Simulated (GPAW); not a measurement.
The system is AlFe3B.

```
Fe Al B
1.0
     3.82232    0.00000    0.00000
     0.00000    3.82232    0.00000
     0.00000    0.00000    3.82232
Fe Al B
3 1 1
Direct
  0.00000 0.00000 0.50000
  0.00000 0.50000 0.00000
  0.50000 0.00000 0.00000
  0.50000 0.50000 0.50000
  0.00000 0.00000 0.00000
```

The cell comes from a database or a generator and needn't be the stable form of this composition.

Base run:

```yaml
Program: GPAW 26.7.0
Functional: PBEsol
Potentials_or_basis: PAW data sets generated in the run's folder for this functional
Cutoff: 800 eV
Basis: pw
k_mesh: 7 × 7 × 7
Occupations: fermi-dirac, width 0.05 eV
Spin: collinear spin, ferromagnetic start
Starting_moments: "[3.0, 3.0, 3.0, 0.0, 0.0] μB"
Hubbard_terms: Fe d U = 3 eV
```

Its results: pressure 9.0 GPa; net moment 6.72 μB per cell; site moments Fe +2.49; Al -0.13; B -0.10 μB.

The run is repeated on the same cell with these changes: hubbard terms from Fe d U = 3 eV to Fe d U = 8 eV. What comes out?

Pressure 42.1 GPa; net moment 9.26 μB per cell; site moments Fe +3.31; Al -0.16; B -0.06 μB.

Caveats: the U is typed as a test and isn't derived for this compound; the pressure on the cell as given is tens of GPa (some runs).

Of two timed runs behind this (PBEsol+U band structure; inputs of 5 atoms), the shorter took 4.1 min of wall time and the longer 4.2 min, on one thread of Arm Neoverse V2. The hosts were shared with other jobs, which can slow a run.
